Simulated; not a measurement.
# Rb2MnF4: a trial structure relaxed, part 3 of 3

Where does Rb2MnF4 go from the start given, structure listed in a database for this formula (I4/mmm, No. 139)?

DFT PBE, scalar-relativistic, plane waves, PAW. Earlier steps stand in the parts before.

## (4) Changed: mp_grid.grid [5, 5, 5], n_extra_bands 16

input.yaml reads:

```yaml
crystal:
  lattice:
    - [-2.1553196524, 2.1553196524, 7.0054023443]
    - [2.1553196524, -2.1553196524, 7.0054023443]
    - [2.1553196524, 2.1553196524, -7.0054023443]
  atoms:
    - { symbol: Rb, position: [0.353827525, 0.353827525, 0.0] }
    - { symbol: Rb, position: [0.646172475, 0.646172475, 0.0] }
    - { symbol: Mn, position: [0.0, 0.0, 0.0], spin: 4.58 }
    - { symbol: F, position: [0.1514415102, 0.1514415102, 0.0] }
    - { symbol: F, position: [0.8485584898, 0.8485584898, 0.0] }
    - { symbol: F, position: [0.5, 0.0, 0.5] }
    - { symbol: F, position: [0.0, 0.5, 0.5] }
basis:
  ecutwfc: 420
kpoints:
  mp_grid: { grid: [5, 5, 5] }
hamiltonian:
  xc: pbe
scf:
  occupations: { method: gaussian, width: 0.02 }
  n_extra_bands: 16
output:
  forces: true
  eigenvalues: true
  stress: true
magnetization:
  spin_polarized: true
```

Started as:

```bash
$ dft run input.yaml --threads 1 --pin off --max-ram 2560MiB --backend cpu --events-out ev --progress --plain --runs-dir out
```

Log:

```text
Warning: RAYON_NUM_THREADS=1 ignored (pool sized by the plan → 1); use --threads N
basis.fft_grid_basis auto: the FFT boxes are laid along the combinations [[1, 0, 1], [0, 1, 1], [0, 0, 1]] of the cell's own vectors, 4.311, 4.311 and 7.640 Å long. The dense box has 30×30×54 points. Along the cell's own vectors, as sized, it would have 54×54×54, 3.24 times as many. Of the 16 symmetry operations that the crystal satisfies within crystal.symmetry.tolerance (time reversal apart; of a slab, those that keep its plane) the dense box along the cell's own vectors carries 16, and the one as laid loses 12 of those. basis.fft_grid_basis: typed keeps the cell's own vectors: state it where this run's energies or levels are differenced outside the engine with another run's, or held beside a run that keeps those vectors.
scf.n_extra_bands = 16 over 31 filled bands (N_el = 61.0): the run solves 47 bands
Engine: dft, x86_64-unknown-linux-gnu
Pseudopotentials: kind: paw
Pseudopotential: Rb, paw, valence charge 9, recommended cutoff 420 eV (normal), Rb.paw
Pseudopotential: Mn, paw, valence charge 15, recommended cutoff 420 eV (normal), Mn.paw
Pseudopotential: F, paw, valence charge 7, recommended cutoff 420 eV (normal), F.paw
Functional definition: PBE
  parameter kappa = 0.804
  parameter beta = 0.06672455060314922
  exchange = pbe_x(kappa = kappa, mu = beta*pi^2/3)
  correlation = pbe_c(beta = beta)
Crystal: 7 atoms, lattice volume = 130.172 Å³
Basis set: ecut = 420 eV, 2527 PW (Γ), FFT grids on a1+a3, a2+a3, a3, exchange–correlation on 60×60×108 points (8 copies of the dense FFT grid, shifted against one another)
Bands: 47, of which v1, the nominal top of the filled ones, is band 31 counted from 1 (30 counted from 0)
Symmetry: 16 space group operations
Space group: I4/mmm (ITA 139), of the structure as read, at distance tolerance 5.1e-5 Å
Magnetic group: BNS 139.531 (UNI 1191), of the structure as read, at distance tolerance 5.1e-5 Å
k-points: 18 of 125
Non-local potential: Rb, projectors of the file, l = 0: 3, l = 1: 2, l = 2: 2
Non-local potential: Mn, projectors of the file, l = 0: 3, l = 1: 2, l = 2: 3, l = 3: 1
Non-local potential: F, projectors of the file, l = 0: 2, l = 1: 2, l = 2: 1
PAW form: soft (Blöchl's): semilocal exchange-correlation on the pseudo side does not see the compensation charge
PAW one-centre angular grid: Rb, 110 points (default); XC on 64 Gauss nodes
PAW one-centre angular grid: Mn, 590 points (default); XC on 64 Gauss nodes
PAW one-centre angular grid: F, 110 points (default); XC on 64 Gauss nodes
Initial density: superposition of atomic densities (chi_scale 0.1, normalization cell, long waves kept (reshape's long-wave potential 0.16 eV rms))
Starting moments: Σ|m| = 4.58 μB on 1 of 7 sites
Initial wavefunctions: pseudopotential atomic-orbital guess
Functional: x = pbe(κ = 0.804, μ = 0.2195149727645171), c = pbe(β = 0.06672455060314922)
SCF iter   1: F=—  HF=-13685.217749 eV  |F-HF|=—  |Δ(HF+E_count)|=         —  Δρ=1.34e-1 (↑1.13e-1 ↓1.34e-1)  dr2=6.98e1  dr2_m=2.73e-1  M=4.595 μB ∫|m|=4.595 μB  β_m=0.30  ethr=3.10e-3  ⟨swp⟩=7.2  Hψ=7703  notcnv=0  defer=28
Mixer restart at iter 1: flushing history
preconditioner: auto → Resta (q_TF=auto, 2.405 Å⁻¹)  ε∞=3.7  [insulator: Δε(μ)=0.034 eV  Ē_g=13.826 eV  σ=0.020 eV  W_gap=0.60  n_scr=32 (ndim 8)  ℏωp=22.8 eV  f_vac=0.038  D(μ)=2.67/eV (n_scr^D=12)  ε∞_Penn≈3.7]
spin=Collinear: Resta preconditioning applied to the charge; magnetization (m = ρ↑ − ρ↓) channel mixes plain (no charge-response kernel on spin).
SCF iter   2: F=—  HF=-13675.127024 eV  |F-HF|=—  |Δ(HF+E_count)|=    1.01e1  Δρ=3.26e-2 (↑3.26e-2 ↓1.94e-2)  dr2=3.01e0  dr2_m=3.97e-1  M=5.000 μB ∫|m|=5.002 μB  β_m=0.32  ethr=3.10e-3  ⟨swp⟩=3.9  Hψ=3864  notcnv=0  defer=331
SCF iter   3: F=—  HF=-13674.455888 eV  |F-HF|=—  |Δ(HF+E_count)|=   6.71e-1  Δρ=1.99e-2 (↑1.99e-2 ↓1.38e-2)  dr2=1.29e0  dr2_m=1.57e-1  M=5.000 μB ∫|m|=5.004 μB  β_m=0.60  ethr=3.10e-3  ⟨swp⟩=2.4  Hψ=2289  notcnv=0  defer=341
SCF iter   4: F=—  HF=-13674.025749 eV  |F-HF|=—  |Δ(HF+E_count)|=   4.30e-1  Δρ=5.05e-3 (↑4.69e-3 ↓5.05e-3)  dr2=9.01e-2  dr2_m=5.91e-4  M=5.000 μB ∫|m|=5.011 μB  β_m=0.70  ethr=2.12e-3  ⟨swp⟩=3.1  Hψ=3241  notcnv=0  defer=333
SCF iter   5: F=—  HF=-13674.043121 eV  |F-HF|=—  |Δ(HF+E_count)|=   1.74e-2  Δρ=3.39e-3 (↑2.96e-3 ↓3.39e-3)  dr2=3.70e-2  dr2_m=6.71e-4  M=5.000 μB ∫|m|=5.011 μB  β_m=0.68  ethr=1.48e-4  ⟨swp⟩=2.4  Hψ=2816  notcnv=0  defer=327
SCF iter   6: F=—  HF=-13674.041861 eV  |F-HF|=—  |Δ(HF+E_count)|=   1.26e-3  Δρ=6.93e-4 (↑6.02e-4 ↓6.93e-4)  dr2=1.34e-3  dr2_m=1.76e-4  M=5.000 μB ∫|m|=5.012 μB  β_m=0.77  ethr=6.07e-5  ⟨swp⟩=2.7  Hψ=2899  notcnv=0  defer=335
SCF iter   7: F=—  HF=-13674.042665 eV  |F-HF|=—  |Δ(HF+E_count)|=   8.04e-4  Δρ=2.27e-4 (↑1.92e-4 ↓2.27e-4)  dr2=1.45e-4  dr2_m=4.65e-6  M=5.000 μB ∫|m|=5.011 μB  β_m=0.76  ethr=2.20e-6  ⟨swp⟩=2.0  Hψ=2976  notcnv=0  defer=335
SCF iter   8: F=—  HF=-13674.042762 eV  |F-HF|=—  |Δ(HF+E_count)|=   9.64e-5  Δρ=1.70e-4 (↑1.70e-4 ↓8.76e-5)  dr2=3.78e-5  dr2_m=7.47e-6  M=5.000 μB ∫|m|=5.011 μB  β_m=0.74  ethr=2.38e-7  ⟨swp⟩=2.0  Hψ=2977  notcnv=0  defer=335
SCF iter   9: F=—  HF=-13674.042730 eV  |F-HF|=—  |Δ(HF+E_count)|=   3.14e-5  Δρ=2.37e-5 (↑1.60e-5 ↓2.37e-5)  dr2=1.33e-6  dr2_m=1.85e-7  M=5.000 μB ∫|m|=5.011 μB  β_m=0.86  ethr=6.20e-8  ⟨swp⟩=2.0  Hψ=2928  notcnv=0  defer=335
SCF iter  10: F=—  HF=-13674.042732 eV  |F-HF|=—  |Δ(HF+E_count)|=   1.73e-6  Δρ=5.81e-6 (↑5.81e-6 ↓3.79e-6)  dr2=1.26e-7  dr2_m=2.95e-9  M=5.000 μB ∫|m|=5.011 μB  β_m=0.93  ethr=2.18e-9  ⟨swp⟩=2.0  Hψ=2694  notcnv=0  defer=335
SCF iter  11: F=-13674.042732 eV  HF=-13674.042732 eV  |F-HF|=1.90e-8  |Δ(HF+E_count)|=   3.06e-7  Δρ=3.72e-6 (↑3.72e-6 ↓3.27e-6)  dr2=3.94e-8  dr2_m=7.68e-10  M=5.000 μB ∫|m|=5.011 μB  ethr=1.64e-10  ⟨swp⟩=10.2  Hψ=9914  notcnv=0
SCF 1 converged in 11 iterations: F = -13674.042732 eV  dr2 = 3.94e-8
SCF converged after 11 iterations
Magnetization: 5.0000 μB (33.0000 up, 28.0000 down)
Absolute magnetization: 5.0113 μB (∫|ρ↑−ρ↓|, with the PAW one-centre terms)
Spin contamination: 0.0039 ħ² per cell (⟨S²⟩ above its minimum at these occupations)
Per-site moments (μB) at R_I (Å): [(0.0012369262537100896, 1.1696812565900998), (0.0012369262537103244, 1.1696812565901002), (4.181014256858015, 0.8752496862280146), (0.04212209477695692, 0.8752496862280151), (0.042122094776956866, 0.8752496862280146), (0.07074316925464498, 0.8890693566149999), (0.07074316925464466, 0.8890693566149999)]
Free energy (F): -13674.042732 eV
Harris-Foulkes:  -13674.042732 eV  (|F-HF|=1.90e-8)
Internal energy: -13674.042732 eV  (E = F + TS)
E sigma→0 (E₀):  -13674.042732 eV
Fermi energy:    6.946535 eV
--- Per-component energies (eV) ---
  E_band       = -619.270380
  E_kinetic    = 1511.045516
  E_local      = -7114.303621  (includes V_loc(G=0)·N_el)
  E_nonlocal   = 896.445806
  E_hartree    = 2782.465517
  E_xc         = -693.072435
  E_vxc        = -826.817324  (∫ρ·V_xc dr)
  E_paw        = -7347.077510  (= ΣΔE_a)
  E_vpaw       = -650.579900  (= ΣTr[D̂ρ^β])
  E_aug_tail   = 0.008188  (compensation charges beyond the density's cutoff)
  E_ewald      = -3709.554193
  E_smearing   = -0.000000  (= −TS)
  E_closure    = 0.000000  (closes the sum)
  Σ components = -13674.042732   (vs F -13674.042732, Δ=0.00e0)
--- Forces (eV/Å), atoms counted from 1 ---
  atom   1  Rb     0.00000000     0.00000000     0.00200280
  atom   2  Rb    -0.00000000    -0.00000000    -0.00200280
  atom   3  Mn     0.00000000     0.00000000     0.00000000
  atom   4  F     -0.00000000    -0.00000000    -0.00340917
  atom   5  F      0.00000000     0.00000000     0.00340917
  atom   6  F      0.00000000     0.00000000     0.00000000
  atom   7  F      0.00000000    -0.00000000    -0.00000000
  max |Σ_I F_I| component: 1.06e-18 eV/Å
--- Stress (GPa, compression-positive) ---
        0.049677      -0.000000       0.000000
       -0.000000       0.049677      -0.000000
        0.000000       0.000000       0.042473
  P = ⅓ Tr σ = 0.0473 GPa (0.473 kbar)
--- Band table (eV; the first three rows and the last of 36) ---
  k-point 0 ↑: bands = ["-74.9690", "-43.7650", "-43.7650", "-43.6995", "-20.7413", "-20.6711", "-17.6795", "-17.4399", "-16.7965", "-16.7806", "-4.9977", "-4.7970", "-4.7970", "-4.7378", "-4.7378", "-4.6720", "0.0195", "0.0195", "0.5663", "0.5682", "1.2524", "1.3895", "1.3895", "1.6386", "1.6386", "1.7899", "1.9581", "1.9581", "3.8169", "4.2128", "4.2128", "4.3583", "5.1236", "7.8518", "10.9136", "11.2357", "11.3077", "11.9449", "12.8681", "13.0839", "13.0839", "13.9023", "14.5852", "14.5852", "14.8271", "16.4151", "16.5205"]
  k-point 1 ↑: bands = ["-74.9690", "-43.7655", "-43.7655", "-43.6995", "-20.7161", "-20.6664", "-17.6204", "-17.4600", "-16.8101", "-16.7863", "-5.0226", "-4.9039", "-4.8087", "-4.7735", "-4.7389", "-4.6463", "-0.4510", "-0.0896", "0.5099", "0.5897", "0.8547", "0.9866", "1.3922", "1.4192", "1.7037", "1.8465", "1.8923", "1.9270", "4.1355", "4.3202", "4.3228", "5.0184", "5.4673", "8.9744", "11.1740", "11.2736", "12.1281", "12.5570", "12.9926", "13.3155", "13.3779", "13.7044", "14.1720", "14.5818", "15.1290", "16.0494", "16.2950"]
  k-point 2 ↑: bands = ["-74.9690", "-43.7663", "-43.7663", "-43.6995", "-20.6790", "-20.6623", "-17.5166", "-17.4921", "-16.8251", "-16.7829", "-5.0716", "-5.0414", "-4.9212", "-4.8955", "-4.8348", "-4.6999", "-1.1147", "-0.3498", "0.2451", "0.6461", "0.6707", "0.7691", "1.3303", "1.6881", "1.7761", "1.8556", "1.9652", "2.0066", "4.5076", "4.5142", "4.5144", "5.8301", "6.0408", "10.7575", "11.0322", "11.2176", "11.7836", "12.3893", "12.9587", "13.6276", "14.4172", "14.7148", "14.7913", "15.1790", "15.2389", "15.7380", "16.6228"]
  k-point 17 ↓: bands = ["-69.9187", "-38.8177", "-38.8167", "-38.7505", "-20.7028", "-20.6910", "-17.5212", "-17.3213", "-16.7288", "-16.6933", "-4.9047", "-4.8599", "-4.8168", "-4.7737", "-4.7484", "-4.6722", "0.0950", "0.3078", "0.8692", "0.9908", "1.2054", "1.3687", "1.4252", "1.6269", "1.7869", "1.8743", "1.9780", "1.9993", "8.2585", "8.4291", "8.5410", "8.8834", "9.3619", "9.5678", "10.3185", "10.9264", "12.1541", "12.8722", "12.9572", "13.2160", "14.0124", "14.1571", "14.5851", "15.1154", "15.1854", "15.3128", "17.6051"]
```

Wall time 14 s (1 thread of Intel Xeon Platinum 8259CL at 2.50GHz (Skylake/Cascade Lake), shared host); peak memory 0.53 GiB.

| run | ending | energy change | pressure (GPa) | gap (eV) | abs. moment (μB) | force (eV/Å) | cycles | time |
| --- | --- | --- | --- | --- | --- | --- | --- | --- |
| step 3 | converged | 0 | 0.0 | 1.63 | 5.01 | 0.00 | - | 9.9 min |
| variant | converged | 0.0 meV/atom | 0.0 | 1.81 | 5.01 | 0.00 | 11 | 14 s |

Changing the k-point mesh and band count moves the energy by 0.0 meV/atom, and the gap on the mesh goes from 1.63 to 1.81 eV. The energy is not variational in the mesh, so the sign tells nothing. A gap read on a mesh depends on which points the mesh holds, and a coarse mesh shifts the density too.

## (5) Results

This closing draws on all 3 parts. Changes of volume or cell count from the first structure of part 1.

Formation energies count from the elements, computed with the same settings in runs not shown here.

```
                          quantity                                                                       value
               cell (conventional)  a = 4.311 Å, b = 4.311 Å, c = 14.011 Å, α = 90.00°, β = 90.00°, γ = 90.00°
                       space group                                                            I4/mmm (No. 139)
                            volume                                                               18.60 Å³/atom
                   gap on the mesh                                                                     1.63 eV
formation energy from the elements                                                              -2.587 eV/atom
                    largest moment                                                                     4.18 μB
```

What this shows: The space group stayed I4/mmm, and from the first guess the volume went from 17.61 to 18.60 Å³/atom. With -2.59 eV/atom it lies under the elements, which doesn't yet make it stable against other compounds of them.

These are semilocal Kohn-Sham gaps, which aren't the measured quantity. Such gaps usually fall short of the measured ones.
